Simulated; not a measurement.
**RhPb: vibrational, elastic and dielectric response**

This session takes RhPb and sets out to find the equilibrium cell, relax to small forces and stress, compute the phonons at Γ and, if it has a gap, its response to an electric field, read the electric field gradients at the nuclei and get the elastic tensor.

Method: DFT LDA, scalar-relativistic, plane waves, PAW.

### 1 Starting point

The structure is hexagonal, space group P6/mmm (No. 191). Conventional cell: a = 5.678 Å, b = 5.678 Å, c = 4.428 Å, α = 90.00°, β = 90.00°, γ = 120.00°. Around Rh (site symmetry mmm) lie 6 Pb at 2.75 to 2.84 Å and 4 Rh at 2.84 Å. Pb (site symmetry -6m2) has 6 Rh at 2.75 Å as nearest neighbours. Pb (site symmetry 6/mmm) is surrounded by 6 Rh at 2.84 Å.

Coordinates:

```xyz
6
Lattice="5.6780 0.0000 0.0000 -2.8390 4.9173 0.0000 0.0000 0.0000 4.4280" Properties=species:S:1:pos:R:3 pbc="T T T"
Rh    2.8390    0.0000    0.0000
Rh    1.4195    2.4586    0.0000
Rh   -1.4195    2.4586    0.0000
Pb    0.0000    3.2782    2.2140
Pb    2.8390    1.6391    2.2140
Pb    0.0000    0.0000    0.0000
```

Source of the structure: the Crystallography Open Database.

### 2 Quick check of gap, pressure and forces

input.yaml

```yaml
crystal:
  lattice:
    - [5.678, 0.0, 0.0]
    - [-2.839, 4.9172922427, 0.0]
    - [0.0, 0.0, 4.428]
  atoms:
    - { symbol: Rh, position: [0.5, 0.0, 0.0] }
    - { symbol: Rh, position: [0.5, 0.5, 0.0] }
    - { symbol: Rh, position: [0.0, 0.5, 0.0] }
    - { symbol: Pb, position: [0.3333333333, 0.6666666667, 0.5] }
    - { symbol: Pb, position: [0.6666666667, 0.3333333333, 0.5] }
    - { symbol: Pb, position: [0.0, 0.0, 0.0] }
basis:
  ecutwfc: 420
kpoints:
  mp_grid: { grid: [6, 6, 4] }
hamiltonian:
  xc: lda
scf:
  occupations: { method: gaussian, width: 0.1 }
output:
  forces: true
  stress: true
  eigenvalues: true
```

The run is started by

```bash
> dft run input.yaml --threads 2 --pin off --max-ram 6144MiB --backend cpu --events-out ev --progress --plain --runs-dir out
```

Standard output, shortened:

```text
Warning: RAYON_NUM_THREADS=2 ignored (pool sized by the plan → 2); use --threads N
[...]
Pseudopotentials: kind: paw
Pseudopotential: Rh, paw, valence charge 17, recommended cutoff 420 eV (normal), Rh.paw
Pseudopotential: Pb, paw, valence charge 14, recommended cutoff 420 eV (normal), Pb.paw
Functional definition: SPW92
[...]
Crystal: 6 atoms, lattice volume = 123.631 Å³
Basis set: ecut = 420 eV, 2391 PW (Γ)
Bands: 56, of which v1, the nominal top of the filled ones, is band 47 counted from 1 (46 counted from 0)
Symmetry: 24 space group operations
Space group: P6/mmm (ITA 191), of the structure as read, at distance tolerance 5.0e-5 Å
k-points: 21 of 144
[...]
SCF converged after 8 iterations
Free energy (F): -53643.498755 eV
[...]
E sigma→0 (E₀):  -53643.491411 eV
Entropy (-TS):   -0.014687 eV (-2.448 meV/atom)
Fermi energy:    15.288521 eV
[...]
--- Forces (eV/Å), atoms counted from 1 ---
  atom   1  Rh     0.00000000    -0.00000000     0.00000000
  atom   2  Rh    -0.00000000     0.00000000     0.00000000
  atom   3  Rh     0.00000000     0.00000000     0.00000000
  atom   4  Pb    -0.00000000     0.00000000     0.00000000
  atom   5  Pb    -0.00000000     0.00000000     0.00000000
  atom   6  Pb     0.00000000     0.00000000     0.00000000
[...]
--- Stress (GPa, compression-positive) ---
       -3.492550      -0.000000       0.000000
        0.000000      -3.492550       0.000000
        0.000000       0.000000      -3.494897
  P = ⅓ Tr σ = -3.4933 GPa (-34.933 kbar)
--- Band table (eV; the first three rows and the last of 21) ---
[...]
```

Wall time 5.3 s (2 threads of Arm Neoverse V2, shared host); peak memory 0.45 GiB.

The probe gives pressure -3.5 GPa, largest force 0.00 eV/Å, gap on this mesh none (metal). By this gap the next run takes a mesh of 6×6×8.

### 3 Full relaxation

input.yaml: that of step 2 with these lines changed.

```diff
@@ -15,3 +15,3 @@
 kpoints:
-  mp_grid: { grid: [6, 6, 4] }
+  mp_grid: { grid: [6, 6, 8] }
 hamiltonian:
@@ -24 +24,6 @@
   eigenvalues: true
+relax:
+  adjacent_minimum: "off"
+  f_tol: 0.005
+  max_steps: 80
+  cell: { stress_tol: 0.05 }
```

The run is started by

```bash
> dft run input.yaml --threads 2 --pin off --max-ram 6144MiB --backend cpu --events-out ev --progress --plain --runs-dir out
```

Standard output:

```text
Warning: RAYON_NUM_THREADS=2 ignored (pool sized by the plan → 2); use --threads N
Engine: dft, aarch64-unknown-linux-gnu
Pseudopotentials: kind: paw
Pseudopotential: Rh, paw, valence charge 17, recommended cutoff 420 eV (normal), Rh.paw
Pseudopotential: Pb, paw, valence charge 14, recommended cutoff 420 eV (normal), Pb.paw
Functional definition: SPW92
  exchange = slater_x
  correlation = pw_c
Crystal: 6 atoms, lattice volume = 123.631 Å³
Basis set: ecut = 420 eV, 2391 PW (Γ)
Bands: 56, of which v1, the nominal top of the filled ones, is band 47 counted from 1 (46 counted from 0)
Symmetry: 24 space group operations
Space group: P6/mmm (ITA 191), of the structure as read, at distance tolerance 5.0e-5 Å
k-points: 35 of 288
Non-local potential: Rh, projectors of the file, l = 0: 3, l = 1: 2, l = 2: 2, l = 3: 1
Non-local potential: Pb, projectors of the file, l = 0: 2, l = 1: 2, l = 2: 2, l = 3: 2
PAW form: soft (Blöchl's): semilocal exchange-correlation on the pseudo side does not see the compensation charge
PAW frozen core: Rh, regenerated for the run's functional, and the local potential with it (the file was generated under x = pbe(κ = 0.804, μ = 0.2195149727645171), c = pbe(β = 0.06672455060314922))
PAW frozen core: Pb, regenerated for the run's functional, and the local potential with it (the file was generated under x = pbe(κ = 0.804, μ = 0.2195149727645171), c = pbe(β = 0.06672455060314922))
PAW one-centre angular grid: Rh, 590 points (default); XC on 64 Gauss nodes
PAW one-centre angular grid: Pb, 590 points (default); XC on 64 Gauss nodes
Initial density: superposition of atomic densities (neutral atoms: chi_scale 0, normalization atom), corrected by the library's trained network
Initial wavefunctions: pseudopotential atomic-orbital guess
Functional: x = slater, c = lda
SCF iter   1: F=—  HF=-53643.482980 eV  |F-HF|=—  |Δ(HF+E_count)|=         —  Δρ=9.80e-3  dr2=1.14e-1  ethr=1.77e-3  ⟨swp⟩=8.2  Hψ=8441  notcnv=0  defer=9
preconditioner: auto → LDOS  [metal: Δε(μ)=0.032 eV  Ē_g=12.697 eV  σ=0.100 eV  W_gap=0.18  n_scr=32 (ndim 8)  ℏωp=27.7 eV  f_vac=0.034  D(μ)=2.46/eV (n_scr^D=8)  β→1.0]
SCF iter   2: F=—  HF=-53643.481461 eV  |F-HF|=—  |Δ(HF+E_count)|=   1.52e-3  Δρ=8.47e-3  dr2=9.73e-2  ethr=1.23e-4  ⟨swp⟩=2.0  Hψ=3852  notcnv=0  defer=102
SCF iter   3: F=—  HF=-53643.461166 eV  |F-HF|=—  |Δ(HF+E_count)|=   2.03e-2  Δρ=1.09e-3  dr2=1.42e-3  ethr=1.05e-4  ⟨swp⟩=2.3  Hψ=2953  notcnv=0  defer=102
SCF iter   4: F=—  HF=-53643.460985 eV  |F-HF|=—  |Δ(HF+E_count)|=   1.80e-4  Δρ=1.65e-4  dr2=1.89e-5  ethr=1.53e-6  ⟨swp⟩=2.0  Hψ=2436  notcnv=0  defer=102
SCF iter   5: F=—  HF=-53643.460981 eV  |F-HF|=—  |Δ(HF+E_count)|=   4.33e-6  Δρ=3.77e-5  dr2=1.74e-6  ethr=2.03e-8  ⟨swp⟩=2.0  Hψ=2983  notcnv=0  defer=102
SCF iter   6: F=-53643.460981 eV  HF=-53643.460981 eV  |F-HF|=5.63e-9  |Δ(HF+E_count)|=   3.42e-7  Δρ=9.83e-6  dr2=8.56e-8  ethr=1.08e-10  ⟨swp⟩=10.2  Hψ=11314  notcnv=0
SCF 1 converged in 6 iterations: F = -53643.460981 eV  dr2 = 8.56e-8
relax step   1: F+E_penalty+E_count = -53643.46098138 eV  Δ(F+E_penalty+E_count) = +0.000e0 eV  max|allowed force component| = 7.710e-18 eV/Å  Δτ_max = 0.0000 Å  P = -3.548 GPa  Ω = 123.631 Å³  (6 SCF iters, dr2 threshold 1.00e-7 eV, accepted)
Crystal: 6 atoms, lattice volume = 114.565 Å³
Basis set: ecut = 420 eV, 2253 PW (Γ)
Initial density: handed on by an earlier stage of this run
Initial wavefunctions: those handed on with the density
iter 1 solved again at ethr=2.74e-5 eV; its pass at ethr=3.10e-3 eV (dr2=2.55e-2 eV) is discarded
SCF iter   1: F=—  HF=-53643.371006 eV  |F-HF|=—  |Δ(HF+E_count)|=         —  Δρ=4.07e-3  dr2=2.76e-2  ethr=2.74e-5  ⟨swp⟩=2.5  Hψ=11162  notcnv=0
preconditioner: auto → LDOS  [metal: Δε(μ)=0.028 eV  Ē_g=13.175 eV  σ=0.100 eV  W_gap=0.16  n_scr=32 (ndim 8)  ℏωp=28.8 eV  f_vac=0.025  D(μ)=2.08/eV (n_scr^D=8)  β→1.0]
SCF iter   2: F=—  HF=-53643.365372 eV  |F-HF|=—  |Δ(HF+E_count)|=   5.63e-3  Δρ=2.28e-3  dr2=6.03e-3  ethr=2.74e-5  ⟨swp⟩=2.0  Hψ=3438  notcnv=0
SCF iter   3: F=—  HF=-53643.362980 eV  |F-HF|=—  |Δ(HF+E_count)|=   2.39e-3  Δρ=7.05e-4  dr2=5.38e-4  ethr=6.49e-6  ⟨swp⟩=2.0  Hψ=3535  notcnv=0
SCF iter   4: F=—  HF=-53643.362798 eV  |F-HF|=—  |Δ(HF+E_count)|=   1.82e-4  Δρ=1.51e-4  dr2=5.78e-5  ethr=5.79e-7  ⟨swp⟩=2.1  Hψ=3466  notcnv=0
SCF iter   5: F=—  HF=-53643.362789 eV  |F-HF|=—  |Δ(HF+E_count)|=   9.04e-6  Δρ=4.42e-5  dr2=3.04e-6  ethr=6.21e-8  ⟨swp⟩=2.0  Hψ=2409  notcnv=0
SCF iter   6: F=-53643.362789 eV  HF=-53643.362789 eV  |F-HF|=3.32e-7  |Δ(HF+E_count)|=   1.87e-7  Δρ=1.72e-5  dr2=5.78e-7  ethr=6.45e-10  ⟨swp⟩=8.7  Hψ=9350  notcnv=0
SCF 2 converged in 6 iterations: F = -53643.362789 eV  dr2 = 5.78e-7
relax step   2: F+E_penalty+E_count = -53643.36278888 eV  Δ(F+E_penalty+E_count) = +9.819e-2 eV  max|allowed force component| = 1.480e-16 eV/Å  Δτ_max = 0.0000 Å  P = +7.893 GPa  Ω = 114.565 Å³  energy of the carried Pulay correction = +2.240e-3 eV  (6 SCF iters, dr2 threshold 6.00e-7 eV, rejected (line search))
Crystal: 6 atoms, lattice volume = 120.676 Å³
Basis set: ecut = 420 eV, 2343 PW (Γ)
iter 1 solved again at ethr=1.45e-5 eV; its pass at ethr=3.10e-3 eV (dr2=1.34e-2 eV) is discarded
SCF iter   1: F=—  HF=-53643.504055 eV  |F-HF|=—  |Δ(HF+E_count)|=         —  Δρ=2.81e-3  dr2=1.53e-2  ethr=1.45e-5  ⟨swp⟩=3.1  Hψ=11384  notcnv=0
preconditioner: auto → LDOS  [metal: Δε(μ)=0.028 eV  Ē_g=12.862 eV  σ=0.100 eV  W_gap=0.16  n_scr=32 (ndim 8)  ℏωp=28.1 eV  f_vac=0.037  D(μ)=2.41/eV (n_scr^D=8)  β→1.0]
SCF iter   2: F=—  HF=-53643.500882 eV  |F-HF|=—  |Δ(HF+E_count)|=   3.17e-3  Δρ=1.53e-3  dr2=2.84e-3  ethr=1.45e-5  ⟨swp⟩=2.0  Hψ=3170  notcnv=0
SCF iter   3: F=—  HF=-53643.499852 eV  |F-HF|=—  |Δ(HF+E_count)|=   1.03e-3  Δρ=5.59e-4  dr2=3.52e-4  ethr=3.05e-6  ⟨swp⟩=2.0  Hψ=3491  notcnv=0
SCF iter   4: F=—  HF=-53643.499739 eV  |F-HF|=—  |Δ(HF+E_count)|=   1.13e-4  Δρ=1.30e-4  dr2=4.51e-5  ethr=3.79e-7  ⟨swp⟩=2.0  Hψ=3449  notcnv=0
SCF iter   5: F=—  HF=-53643.499728 eV  |F-HF|=—  |Δ(HF+E_count)|=   1.13e-5  Δρ=3.29e-5  dr2=2.03e-6  ethr=4.85e-8  ⟨swp⟩=2.3  Hψ=2509  notcnv=0
SCF iter   6: F=—  HF=-53643.499730 eV  |F-HF|=—  |Δ(HF+E_count)|=   2.17e-6  Δρ=1.32e-5  dr2=3.71e-7  ethr=2.18e-9  ⟨swp⟩=2.0  Hψ=3108  notcnv=0
SCF iter   7: F=—  HF=-53643.499730 eV  |F-HF|=—  |Δ(HF+E_count)|=   1.96e-8  Δρ=2.08e-6  dr2=4.43e-9  ethr=3.99e-10  ⟨swp⟩=2.2  Hψ=2726  notcnv=0
SCF iter   8: F=—  HF=-53643.499730 eV  |F-HF|=—  |Δ(HF+E_count)|=   2.68e-9  Δρ=6.43e-7  dr2=4.51e-10  ethr=4.76e-12  ⟨swp⟩=2.0  Hψ=3146  notcnv=0
SCF iter   9: F=-53643.499730 eV  HF=-53643.499730 eV  |F-HF|=7.28e-12  |Δ(HF+E_count)|=  1.02e-10  Δρ=1.27e-7  dr2=1.54e-11  ethr=1.00e-12  ⟨swp⟩=7.1  Hψ=8576  notcnv=0
SCF 3 converged in 9 iterations: F = -53643.499730 eV  dr2 = 1.54e-11
relax step   3: F+E_penalty+E_count = -53643.49973018 eV  Δ(F+E_penalty+E_count) = -3.875e-2 eV  max|allowed force component| = 1.742e-16 eV/Å  Δτ_max = 0.0000 Å  P = -0.405 GPa  Ω = 120.676 Å³  energy of the carried Pulay correction = +7.104e-4 eV  (9 SCF iters, accepted)
Crystal: 6 atoms, lattice volume = 120.336 Å³
iter 1 solved again at ethr=4.28e-8 eV; its pass at ethr=3.10e-3 eV (dr2=3.98e-5 eV) is discarded
SCF iter   1: F=—  HF=-53643.500301 eV  |F-HF|=—  |Δ(HF+E_count)|=         —  Δρ=1.69e-4  dr2=5.24e-5  ethr=4.28e-8  ⟨swp⟩=3.3  Hψ=9901  notcnv=0
preconditioner: auto → LDOS  [metal: Δε(μ)=0.013 eV  Ē_g=12.871 eV  σ=0.100 eV  W_gap=0.07  n_scr=32 (ndim 8)  ℏωp=28.1 eV  f_vac=0.033  D(μ)=2.33/eV (n_scr^D=8)  β→1.0]
SCF iter   2: F=—  HF=-53643.500290 eV  |F-HF|=—  |Δ(HF+E_count)|=   1.11e-5  Δρ=9.90e-5  dr2=1.12e-5  ethr=4.28e-8  ⟨swp⟩=2.1  Hψ=3479  notcnv=0
SCF iter   3: F=—  HF=-53643.500285 eV  |F-HF|=—  |Δ(HF+E_count)|=   4.23e-6  Δρ=3.20e-5  dr2=1.16e-6  ethr=1.21e-8  ⟨swp⟩=2.0  Hψ=3493  notcnv=0
SCF iter   4: F=-53643.500285 eV  HF=-53643.500285 eV  |F-HF|=1.12e-7  |Δ(HF+E_count)|=   3.56e-7  Δρ=7.55e-6  dr2=1.47e-7  ethr=5.50e-10  ⟨swp⟩=7.7  Hψ=8208  notcnv=0
SCF 4 converged in 4 iterations: F = -53643.500285 eV  dr2 = 1.47e-7
relax step   4: F+E_penalty+E_count = -53643.50028490 eV  Δ(F+E_penalty+E_count) = -5.547e-4 eV  max|allowed force component| = 7.401e-17 eV/Å  Δτ_max = 0.0000 Å  P = -0.009 GPa  Ω = 120.336 Å³  energy of the carried Pulay correction = +7.945e-4 eV  (4 SCF iters, dr2 threshold 5.12e-7 eV, accepted)
Initial wavefunctions: pseudopotential atomic-orbital guess (no wavefunctions were taken with the density)
iter 1 solved again at ethr=3.34e-8 eV; its pass at ethr=3.10e-3 eV (dr2=3.11e-5 eV) is discarded
SCF iter   1: F=—  HF=-53643.499519 eV  |F-HF|=—  |Δ(HF+E_count)|=         —  Δρ=4.42e-5  dr2=4.36e-7  ethr=3.34e-8  ⟨swp⟩=4.3  Hψ=14723  notcnv=0
preconditioner: auto → LDOS  [metal: Δε(μ)=0.014 eV  Ē_g=12.872 eV  σ=0.100 eV  W_gap=0.08  n_scr=32 (ndim 8)  ℏωp=28.1 eV  f_vac=0.033  D(μ)=2.33/eV (n_scr^D=8)  β→1.0]
SCF iter   2: F=—  HF=-53643.499524 eV  |F-HF|=—  |Δ(HF+E_count)|=   4.38e-6  Δρ=9.42e-6  dr2=8.24e-8  ethr=4.69e-10  ⟨swp⟩=2.1  Hψ=3177  notcnv=0
SCF iter   3: F=—  HF=-53643.499524 eV  |F-HF|=—  |Δ(HF+E_count)|=   2.39e-8  Δρ=4.52e-6  dr2=2.67e-8  ethr=8.86e-11  ⟨swp⟩=2.0  Hψ=3188  notcnv=0
SCF iter   4: F=—  HF=-53643.499524 eV  |F-HF|=—  |Δ(HF+E_count)|=   4.99e-9  Δρ=1.21e-6  dr2=1.94e-9  ethr=2.88e-11  ⟨swp⟩=2.0  Hψ=2434  notcnv=0
SCF iter   5: F=—  HF=-53643.499524 eV  |F-HF|=—  |Δ(HF+E_count)|=  5.38e-10  Δρ=4.29e-7  dr2=3.66e-10  ethr=2.08e-12  ⟨swp⟩=2.0  Hψ=2870  notcnv=0
SCF iter   6: F=-53643.499524 eV  HF=-53643.499524 eV  |F-HF|=2.91e-11  |Δ(HF+E_count)|=  4.37e-11  Δρ=6.27e-8  dr2=4.44e-12  ethr=1.00e-12  ⟨swp⟩=6.4  Hψ=8311  notcnv=0
SCF 5 converged in 6 iterations: F = -53643.499524 eV  dr2 = 4.44e-12
relax step   5: F+E_penalty+E_count = -53643.49952366 eV  Δ(F+E_penalty+E_count) = +7.612e-4 eV  max|allowed force component| = 1.002e-16 eV/Å  Δτ_max = 0.0000 Å  P = -0.011 GPa  Ω = 120.336 Å³  stress off target by 1.91e-2 GPa  SCF on the basis re-selected at this cell (its energy is not comparable with the rows above)  (6 SCF iters)
basis re-selected at this cell: Δ(F+E_penalty+E_count) = +7.612e-4 eV, ΔP = -0.002 GPa vs the last step (what re-selecting the basis moved, of the pressure what is left beyond the Pulay correction that the steps carried, after the strain that the cell walked since its last selection, with what the two solves' SCF thresholds leave and, on support functions, any second-order correction that the steps lacked; it is no measure of the basis error at this ecutwfc). This SCF's stress stands 1.91e-2 GPa from its target on what of the cell is left free (relax.cell.stress_tol is 5.00e-2 GPa) and its largest allowed force component is 1.00e-16 eV/Å (relax.f_tol is 5.00e-3 eV/Å): within both
SCF converged after 6 iterations
Free energy (F): -53643.499524 eV
Harris-Foulkes:  -53643.499524 eV  (|F-HF|=2.91e-11)
Internal energy: -53643.487864 eV  (E = F + TS)
E sigma→0 (E₀):  -53643.493694 eV
Entropy (-TS):   -0.011659 eV (-1.943 meV/atom)
Fermi energy:    15.681722 eV
--- Per-component energies (eV) ---
  E_band       = -479.953472
  E_kinetic    = 2614.049182
  E_local      = -9761.202400  (includes V_loc(G=0)·N_el)
  E_nonlocal   = 2155.072651
  E_hartree    = 3807.006056
  E_xc         = -1319.971913
  E_vxc        = -1236.982235  (∫ρ·V_xc dr)
  E_paw        = -40719.684920  (= ΣΔE_a)
  E_vpaw       = -1864.905088  (= ΣTr[D̂ρ^β])
  E_aug_tail   = 0.002372  (compensation charges beyond the density's cutoff)
  E_ewald      = -10420.393199
  E_core_change = 1.634306  (= ΣΔE_core)
  E_smearing   = -0.011659  (= −TS)
  E_closure    = 0.000000  (closes the sum)
  Σ components = -53643.499524   (vs F -53643.499524, Δ=0.00e0)
--- Forces (eV/Å), atoms counted from 1 ---
  atom   1  Rh     0.00000000     0.00000000    -0.00000000
  atom   2  Rh     0.00000000     0.00000000    -0.00000000
  atom   3  Rh     0.00000000    -0.00000000     0.00000000
  atom   4  Pb     0.00000000     0.00000000     0.00000000
  atom   5  Pb     0.00000000    -0.00000000    -0.00000000
  atom   6  Pb     0.00000000     0.00000000     0.00000000
  max |Σ_I F_I| component: 9.25e-18 eV/Å
--- Stress (GPa, compression-positive) ---
       -0.006692      -0.000000       0.000000
       -0.000000      -0.006692       0.000000
        0.000000       0.000000      -0.019070
  P = ⅓ Tr σ = -0.0108 GPa (-0.108 kbar)
--- Band table (eV; the first three rows and the last of 35) ---
  k-point 0: bands = ["-62.1908", "-62.1572", "-62.1572", "-30.4281", "-30.2417", "-30.2320", "-30.2320", "-30.2028", "-30.2028", "-30.0507", "-30.0507", "-30.0339", "-1.3606", "-1.2877", "-1.2821", "-1.2821", "-1.2537", "-1.2537", "-1.2121", "-1.2121", "-1.1559", "-1.1559", "-1.1051", "-1.1051", "-1.1039", "-1.1039", "-1.0564", "3.9058", "6.7311", "8.5354", "10.7498", "11.2549", "11.2549", "11.3318", "12.4237", "12.4237", "13.1955", "13.1955", "13.6795", "13.6795", "13.8507", "14.6901", "14.7813", "14.7813", "14.8125", "14.8125", "15.6988", "16.3800", "17.8218", "17.8218", "18.7425", "19.5766", "20.2275", "20.2275", "21.1197", "22.6610"]
  k-point 1: bands = ["-62.1908", "-62.1572", "-62.1572", "-30.4278", "-30.2423", "-30.2320", "-30.2320", "-30.2027", "-30.2027", "-30.0507", "-30.0507", "-30.0339", "-1.3521", "-1.2806", "-1.2801", "-1.2801", "-1.2519", "-1.2519", "-1.2348", "-1.2348", "-1.1440", "-1.1440", "-1.1214", "-1.1214", "-1.0841", "-1.0841", "-1.0623", "4.0350", "6.7175", "8.2833", "11.1305", "11.2177", "11.4107", "11.4107", "12.4465", "12.4465", "12.9337", "12.9337", "13.4250", "13.9578", "13.9578", "14.6756", "14.7852", "14.7852", "14.7893", "14.7893", "15.7732", "16.3803", "17.5017", "17.5017", "18.0814", "20.1603", "20.1603", "20.2558", "20.3319", "22.5510"]
  k-point 2: bands = ["-62.1907", "-62.1572", "-62.1572", "-30.4269", "-30.2438", "-30.2322", "-30.2322", "-30.2026", "-30.2026", "-30.0508", "-30.0508", "-30.0339", "-1.3331", "-1.2861", "-1.2861", "-1.2629", "-1.2629", "-1.2619", "-1.2520", "-1.2520", "-1.1307", "-1.1307", "-1.1231", "-1.1231", "-1.0767", "-1.0695", "-1.0695", "4.4073", "6.6306", "7.8667", "10.5542", "11.7930", "11.7930", "12.2665", "12.5816", "12.5816", "12.5866", "12.5866", "12.8697", "14.3551", "14.3551", "14.6410", "14.7448", "14.7448", "14.7936", "14.7936", "15.6760", "16.3809", "16.6173", "16.6173", "17.1472", "18.6925", "19.9438", "19.9438", "21.8431", "21.8431"]
  k-point 34: bands = ["-62.1740", "-62.1740", "-62.1572", "-30.2856", "-30.2856", "-30.2243", "-30.2243", "-30.2025", "-30.1633", "-30.1223", "-30.0880", "-30.0880", "-1.3962", "-1.3184", "-1.2909", "-1.2909", "-1.2772", "-1.2148", "-1.2148", "-1.2116", "-1.2116", "-1.1061", "-1.1061", "-1.0881", "-1.0471", "-1.0471", "-0.9581", "6.3631", "6.3631", "6.9047", "10.7712", "10.7764", "10.7764", "12.0248", "12.0248", "12.5514", "12.7280", "12.7280", "13.2830", "13.2830", "13.8269", "14.1816", "14.3824", "14.3824", "14.5287", "14.5287", "15.0363", "15.1516", "16.9581", "18.8087", "18.8087", "20.0150", "20.1588", "20.1588", "22.6818", "24.8279"]
--- Relaxed structure (4 steps of the walk, 3 accepted, 1 SCFs on fresh bases) ---
  F+E_penalty+E_count = -53643.49952366 eV   max|allowed force component| = 1.002e-16 eV/Å   (the final SCF, on the basis selected at the relaxed cell)
  cell:  # Å, volume = 120.3357 Å³
    - [5.618483749845611, 0.0, 0.0]
    - [-2.8092418749228054, 4.865749658116352, 0.0]
    - [0.0, 0.0, 4.401753854677376]
  atoms:
    - { symbol: Rh, position: [0.5, -1.0879575866218344e-36, 0.0] }
    - { symbol: Rh, position: [0.5, 0.5, 0.0] }
    - { symbol: Rh, position: [0.0, 0.5, 0.0] }
    - { symbol: Pb, position: [0.3333333333333333, 0.6666666666666667, 0.5000000000000001] }
    - { symbol: Pb, position: [0.666666666666667, 0.33333333333333337, 0.5000000000000001] }
    - { symbol: Pb, position: [-2.3021458915318107e-36, -2.7198939665545864e-36, 0.0] }
```

Wall time 45 s (2 threads of Arm Neoverse V2, shared host); peak memory 0.51 GiB.

Relaxation path:

| step | energy from step 1 (eV/cell) | largest force component (eV/Å) | pressure (GPa) | volume (Å³) |
| --- | --- | --- | --- | --- |
| 1 | 0.0000 | 0.0000 | -3.55 | 123.63 |
| 2 | 0.0982 | 0.0000 | 7.89 | 114.56 |
| 3 | -0.0387 | 0.0000 | -0.40 | 120.68 |
| 4 | -0.0393 | 0.0000 | -0.01 | 120.34 |
| 5 | -0.0385 | 0.0000 | -0.01 | 120.34 |

Step 1 is the start. Step 5 repeats the geometry before it on a plane-wave basis chosen anew for that cell, so its energy need not be comparable with the rows above. Step 2 was tried and not accepted.

|  | before | after | change |
| --- | --- | --- | --- |
| a (Å) | 5.678 | 5.618 | -1.0 % |
| b (Å) | 5.678 | 5.618 | -1.0 % |
| c (Å) | 4.428 | 4.402 | -0.6 % |
| volume (Å³/atom) | 20.61 | 20.06 | -2.7 % |
| shortest distance (Å) | 2.755 | 2.734 | -0.8 % |
| space group (0.01 Å) | P6/mmm | P6/mmm | same |

The run keeps the 24 symmetry operations of the start, so it could not have lowered the symmetry.

(Part 1 of 4 ends here.)
